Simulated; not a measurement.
**AlGeH5 (singlet): correlated methods under varied settings at distance Al2–H7 = 2.166 Å**

What do other methods and options give for AlGeH5 (singlet) at this geometry, and how long do they take?

Computed with an electronic-structure code, Gaussian basis. Level: the settings change from run to run.

26 further runs of the same task are left out: 1 for a mislabelled method, 18 that didn't finish, 7 set aside as unsound or not needed.

### Step 1. What is computed

The geometry derives from a PBE0/def2-TZVP stationary point (not a proven minimum). One bond is set to the value named and the two fragments are kept rigid. No spin-orbit coupling is included. The filled d shell of Ge may be among the frozen orbitals whatever the setting's name suggests; the logs give the count.

7 atoms, charge 0, spin multiplicity 1.

Atoms are counted from 1 here; the program's logs count them from 0.

Bond lengths: Ge1–Al2 2.479 Å, Ge1–H3 1.541 Å, Ge1–H4 1.543 Å, Ge1–H5 1.543 Å, Al2–H6 1.588 Å. Angles: Al2–Ge1–H3 113.9°, Al2–Ge1–H4 111.3°, Al2–Ge1–H5 111.3°, H3–Ge1–H4 106.9°, H3–Ge1–H5 106.9°, H4–Ge1–H5 106.0°, Ge1–Al2–H6 121.3°.

As a file:

| atom | x (Å) | y (Å) | z (Å) |
| --- | --- | --- | --- |
| Ge1 | 0.0000 | 0.0057 | 0.6881 |
| Al2 | 0.0000 | 0.0059 | -1.7906 |
| H3 | 0.0000 | 1.4139 | 1.3131 |
| H4 | 1.2327 | -0.7339 | 1.2492 |
| H5 | -1.2327 | -0.7339 | 1.2492 |
| H6 | 0.0000 | 1.3630 | -2.6146 |
| H7 | 0.0000 | -1.8803 | -2.8555 |

### Step 2. CCSD(T) on RHF/STO-3G

Input file in.yaml:

```yaml
crystal:
  periodic: [false, false, false]
  atoms:
    - {symbol: Ge, position_ang: [0.000000, 0.005745, 0.688117]}
    - {symbol: Al, position_ang: [0.000000, 0.005871, -1.790596]}
    - {symbol: H, position_ang: [0.000000, 1.413871, 1.313051]}
    - {symbol: H, position_ang: [1.232737, -0.733905, 1.249188]}
    - {symbol: H, position_ang: [-1.232737, -0.733905, 1.249188]}
    - {symbol: H, position_ang: [0.000000, 1.363021, -2.614625]}
    - {symbol: H, position_ang: [0.000000, -1.880295, -2.855458]}
basis:
  gaussian: {orbitals: STO-3G, fitting: {mean_field: def2-universal-jkfit}}
magnetization: {spin_polarized: false}
correlation: {method: ccsd_t, electrons: outside_noble_gas, diis_vectors: 12}
scf: {lower_state_search: off}
output: {forces: true}
```

Launch:

```console
dft run in.yaml --threads 1 --pin off --events-out ev --progress --plain --max-ram 2393MiB
```

The log of the run, shortened:

```text
Functional definition: HF
  name "HF"
  cite "Fock, Z. Phys. 61, 126 (1930) doi:10.1007/BF01340294"
  parent pbe
[...]
484 factors; integrals over basis functions are off by at most 1.6e-2 eV
[...]
mean field -62411.09121308 eV, -2293.5652983237 hartree, gradient 1.4e-6 eV, S^2 0.000000; 0 other end points of the search recorded, 0 dependent functions left out; unrestricted orbitals would lower it
19 core orbitals not correlated, not the lowest: weight in the atoms' cores, before any rotation towards them, 0.960 or more for the frozen orbitals, at most 0.031 for the correlated occupied ones
reference -62411.09121308 eV, -2293.5652983237 hartree; 6, 6 occupied and 7, 7 virtual orbitals, 484 factors
second order -2.17475971 eV of doubles, -0.00000000 eV of singles
cycle   1  -2.89416924 eV  change   -7.2e-1 eV  update   9.0e-2
[...]
cycle   9  -3.36669366 eV  change    3.8e-6 eV  update   5.6e-6
perturbative correction -0.03808887 eV, -0.0013997402 hartree
[...]
Total energy: -62414.49599561 eV, -2293.6904217737 hartree
Atom 0 at     0.000000     0.005745     0.688117 Å, force    -0.000000    -0.138853     0.323446 eV/Å
Atom 1 at     0.000000     0.005871    -1.790596 Å, force     0.000000    -2.703835    -1.827155 eV/Å
Atom 2 at     0.000000     1.413871     1.313051 Å, force    -0.000000    -1.346823    -0.555433 eV/Å
Atom 3 at     1.232737    -0.733905     1.249188 Å, force    -1.192588     0.742566    -0.490252 eV/Å
Atom 4 at    -1.232737    -0.733905     1.249188 Å, force     1.192589     0.742566    -0.490252 eV/Å
Atom 5 at     0.000000     1.363021    -2.614625 Å, force    -0.000000    -1.268390     0.800106 eV/Å
Atom 6 at     0.000000    -1.880295    -2.855458 Å, force     0.000000     3.972769     2.239540 eV/Å
Dipole moment:    -0.000000     0.086822    -0.173962 e Å
Checks for a lower state left out: starts, cluster_reference, orbital_swaps, neighbouring_geometries, increment
```

It took 0.36 s on 1 thread of Arm Neoverse V2, shared host.

From the report: correlation -3.4048 eV; T1 0.014; largest double amplitude 0.19.

### Step 3. BCCD(T) on UHF/6-31G

Changes to in.yaml since step 2:

```diff
@@ -11,6 +11,4 @@
 basis:
-  gaussian: {orbitals: STO-3G, fitting: {mean_field: def2-universal-jkfit}}
-magnetization: {spin_polarized: false}
-correlation: {method: ccsd_t, electrons: outside_noble_gas, diis_vectors: 12}
-scf: {lower_state_search: off}
-output: {forces: true}
+  gaussian: {orbitals: 6-31G}
+magnetization: {spin_polarized: true, initial_magnetization: 0}
+correlation: {method: bccd_t, electrons: valence}
```

Launched as before.

The log of the run, shortened:

```text
Functional definition: HF
  name "HF"
  cite "Fock, Z. Phys. 61, 126 (1930) doi:10.1007/BF01340294"
  parent pbe
[...]
548 factors; integrals over basis functions are off by at most 4.3e-4 eV
[...]
mean field -63123.24413359 eV, -2319.7364354380 hartree, gradient 1.3e-6 eV, S^2 0.000000; 2 other end points of the search recorded, 0 dependent functions left out
14 core orbitals not correlated: weight in the atoms' cores, before any rotation towards them, 1.000 or more for the frozen orbitals, at most 0.000 for the correlated occupied ones
reference -63123.24413359 eV, -2319.7364354380 hartree; 11, 11 occupied and 27, 27 virtual orbitals, 548 factors
second order -6.94481205 eV of doubles, -0.00000000 eV of singles
cycle   1  -7.16348901 eV  change   -2.2e-1 eV  update   8.4e-2
[...]
cycle   9  -7.62020663 eV  change   -1.1e-5 eV  update   1.1e-5
perturbative correction -0.11801099 eV, -0.0043368239 hartree
Total energy: -63130.98235122 eV, -2320.0208096905 hartree
```

It took 2.4 s on 1 thread of Arm Neoverse V2, shared host.

From the report: ⟨S²⟩ of the determinant 0.000 (pure singlet: 0.00); correlation -7.7382 eV; largest double amplitude 0.09.

### Step 4. CCSD on RHF/6-31G*

Changes to in.yaml since step 3:

```diff
@@ -11,4 +11,4 @@
 basis:
-  gaussian: {orbitals: 6-31G}
-magnetization: {spin_polarized: true, initial_magnetization: 0}
-correlation: {method: bccd_t, electrons: valence}
+  gaussian: {orbitals: "6-31G*"}
+magnetization: {spin_polarized: false}
+correlation: {method: ccsd, electrons: valence}
```

Same command.

The log of the run, shortened:

```text
Functional definition: HF
  name "HF"
  cite "Fock, Z. Phys. 61, 126 (1930) doi:10.1007/BF01340294"
  parent pbe
[...]
635 factors; integrals over basis functions are off by at most 9.7e-4 eV
[...]
mean field -63125.45828865 eV, -2319.8178041353 hartree, gradient 1.8e-6 eV, S^2 0.000000; 0 other end points of the search recorded, 0 dependent functions left out
14 core orbitals not correlated: weight in the atoms' cores, before any rotation towards them, 1.000 or more for the frozen orbitals, at most 0.000 for the correlated occupied ones
reference -63125.45828865 eV, -2319.8178041353 hartree; 11, 11 occupied and 39, 39 virtual orbitals, 635 factors
second order -8.41534410 eV of doubles, -0.00000000 eV of singles
cycle   1  -8.57569702 eV  change   -1.6e-1 eV  update   9.5e-2
[...]
cycle   9  -9.12354560 eV  change   -2.0e-5 eV  update   1.5e-5
Total energy: -63134.58183425 eV, -2320.1530882520 hartree
```

It took 1.2 s on 1 thread of Arm Neoverse V2, shared host.

From the report: correlation -9.1235 eV; T1 0.015; largest double amplitude 0.09.

### Step 5. BCCD(T)/6-31G

Changes to in.yaml since step 4:

```diff
@@ -11,4 +11,5 @@
 basis:
-  gaussian: {orbitals: "6-31G*"}
+  gaussian: {orbitals: 6-31G}
 magnetization: {spin_polarized: false}
-correlation: {method: ccsd, electrons: valence}
+hamiltonian: {xc: {name: B3LYP}}
+correlation: {method: bccd_t, electrons: all}
```

Same command.

The log of the run, shortened:

```text
Functional definition: B3LYP
  name "B3LYP"
  cite "Stephens, Devlin, Chabalowski & Frisch, J. Phys. Chem. 98, 11623 (1994) doi:10.1021/j100096a001"
  cite "Becke, Phys. Rev. A 38, 3098 (1988) doi:10.1103/PhysRevA.38.3098"
  cite "Lee, Yang & Parr, Phys. Rev. B 37, 785 (1988) doi:10.1103/PhysRevB.37.785"
  cite "Vosko, Wilk & Nusair, Can. J. Phys. 58, 1200 (1980) doi:10.1139/p80-159"
[...]
548 factors; integrals over basis functions are off by at most 4.3e-4 eV
[...]
mean field -63186.34817944 eV, -2322.0554663493 hartree, gradient 1.1e-6 eV, S^2 0.000000; 0 other end points of the search recorded, 0 dependent functions left out
reference -63122.80181282 eV, -2319.7201804495 hartree; 25, 25 occupied and 27, 27 virtual orbitals, 548 factors
second order -8.77215854 eV of doubles, -0.38472592 eV of singles
cycle   1  -8.83463208 eV  change    3.1e-1 eV  update   8.1e-2
[...]
cycle   8  -9.34705076 eV  change   -4.8e-5 eV  update   3.0e-5
perturbative correction -0.16244324 eV, -0.0059696790 hartree
Total energy: -63132.31130683 eV, -2320.0696479083 hartree
```

Run time: 3.7 s. Hardware: 1 thread of Arm Neoverse V2, shared host.

From the report: correlation -9.5095 eV; largest double amplitude 0.09.

### Step 6. BCCD on UHF/cc-pVDZ

Changes to in.yaml since step 5:

```diff
@@ -11,5 +11,5 @@
 basis:
-  gaussian: {orbitals: 6-31G}
-magnetization: {spin_polarized: false}
-hamiltonian: {xc: {name: B3LYP}}
-correlation: {method: bccd_t, electrons: all}
+  gaussian: {orbitals: cc-pVDZ}
+magnetization: {spin_polarized: true, initial_magnetization: 0}
+hamiltonian: {pseudopotentials: {relativity: none}}
+correlation: {method: bccd, electrons: outside_noble_gas}
```

The command is unchanged.

The log of the run, shortened:

```text
Functional definition: HF
  name "HF"
  cite "Fock, Z. Phys. 61, 126 (1930) doi:10.1007/BF01340294"
  parent pbe
[...]
721 factors; integrals over basis functions are off by at most 1.0e-3 eV
[...]
mean field -63132.96784079 eV, -2320.0937750864 hartree, gradient 7.5e-7 eV, S^2 0.000000; 2 other end points of the search recorded, 0 dependent functions left out
19 core orbitals not correlated: weight in the atoms' cores, before any rotation towards them, 0.999 or more for the frozen orbitals, at most 0.000 for the correlated occupied ones
reference -63132.96784079 eV, -2320.0937750864 hartree; 6, 6 occupied and 45, 45 virtual orbitals, 721 factors
second order -4.64514297 eV of doubles, -0.00000000 eV of singles
cycle   1  -5.56025208 eV  change   -9.2e-1 eV  update   8.0e-2
[...]
cycle   9  -5.92782787 eV  change    7.1e-7 eV  update   1.1e-5
Total energy: -63138.89566866 eV, -2320.3116187427 hartree
```

Run time: 3 s. Hardware: 1 thread of Arm Neoverse V2, shared host.

From the report: ⟨S²⟩ of the determinant 0.000 (pure singlet: 0.00); correlation -5.9278 eV; largest double amplitude 0.09.

### Step 7. CCSD(T)/def2-SVPD

Changes to in.yaml since step 6:

```diff
@@ -11,5 +11,7 @@
 basis:
-  gaussian: {orbitals: cc-pVDZ}
-magnetization: {spin_polarized: true, initial_magnetization: 0}
-hamiltonian: {pseudopotentials: {relativity: none}}
-correlation: {method: bccd, electrons: outside_noble_gas}
+  gaussian: {orbitals: def2-SVPD}
+magnetization: {spin_polarized: false}
+hamiltonian: {xc: {name: PBE0}}
+correlation: {method: ccsd_t, electrons: outside_noble_gas}
+scf: {omitted_lower_state_checks: [cluster_reference]}
+output: {forces: true}
```

Same command.

The log of the run, shortened:

```text
Functional definition: PBE0
  name "PBE0"
  cite "Adamo & Barone, J. Chem. Phys. 110, 6158 (1999) doi:10.1063/1.478522"
  cite "Perdew, Burke & Ernzerhof, Phys. Rev. Lett. 77, 3865 (1996) doi:10.1103/PhysRevLett.77.3865"
  parent pbe
[...]
973 factors; integrals over basis functions are off by at most 1.2e-3 eV
[...]
mean field -63175.25645516 eV, -2321.6478530004 hartree, gradient 6.1e-7 eV, S^2 0.000000; 0 other end points of the search recorded, 0 dependent functions left out
19 core orbitals not correlated: weight in the atoms' cores, before any rotation towards them, 0.999 or more for the frozen orbitals, at most 0.000 for the correlated occupied ones
reference -63124.14445725 eV, -2319.7695217219 hartree; 6, 6 occupied and 77, 77 virtual orbitals, 973 factors
second order -5.11450882 eV of doubles, -0.24490118 eV of singles
cycle   1  -6.14499539 eV  change   -7.9e-1 eV  update   7.2e-2
[...]
cycle  10  -6.47312720 eV  change    3.9e-6 eV  update   3.5e-6
perturbative correction -0.17078847 eV, -0.0062763605 hartree
[...]
Total energy: -63130.78837292 eV, -2320.0136811195 hartree
Atom 0 at     0.000000     0.005745     0.688117 Å, force     0.000000    -0.135001     0.188589 eV/Å
Atom 1 at     0.000000     0.005871    -1.790596 Å, force    -0.000000    -2.079758    -1.403974 eV/Å
Atom 2 at     0.000000     1.413871     1.313051 Å, force     0.000000     0.157789    -0.012217 eV/Å
Atom 3 at     1.232737    -0.733905     1.249188 Å, force     0.116705    -0.058859     0.007459 eV/Å
Atom 4 at    -1.232737    -0.733905     1.249188 Å, force    -0.116705    -0.058859     0.007459 eV/Å
Atom 5 at     0.000000     1.363021    -2.614625 Å, force     0.000000    -0.115491    -0.071134 eV/Å
Atom 6 at     0.000000    -1.880295    -2.855458 Å, force     0.000000     2.290177     1.283818 eV/Å
Dipole moment:     0.000000     0.208566     0.080976 e Å
Checks for a lower state left out: cluster_reference
```

Run time: 20 s. Hardware: 1 thread of Arm Neoverse V2, shared host; peak memory 0.45 GiB.

From the report: correlation -6.6439 eV; T1 0.017; largest double amplitude 0.04. The orbitals are Kohn-Sham ones, so correlation energy and T1 don't compare with those on Hartree-Fock orbitals.

### Step 8. The runs in one table

| level | correlated | functions | energy (eV) | time |
| --- | --- | --- | --- | --- |
| CCSD(T) on RHF/STO-3G | outside noble gas | 32 | -62414.4960 | 0.36 s |
| BCCD(T) on UHF/6-31G | valence | 52 | -63130.9824 | 2.4 s |
| CCSD on RHF/6-31G* | valence | 64 | -63134.5818 | 1.2 s |
| BCCD(T)/6-31G (on B3LYP orbitals) | all | 52 | -63132.3113 | 3.7 s |
| BCCD on UHF/cc-pVDZ | outside noble gas | 70 | -63138.8957 | 3 s |
| CCSD(T)/def2-SVPD (on PBE0 orbitals) | outside noble gas | 102 | -63130.7884 | 20 s |

### Step 9. Outcome

| quantity | value |
| --- | --- |
| runs | 6 |
| quickest | CCSD(T) on RHF/STO-3G, 0.36 s |
| slowest | CCSD(T)/def2-SVPD (on PBE0 orbitals), 20 s |

In words: Total energies in different bases, with other cores or another treatment of relativity can't be set against each other. CCSD(T)/def2-SVPD (on PBE0 orbitals) took 54 times as long as CCSD(T) on RHF/STO-3G; the jobs differ in more than the method.
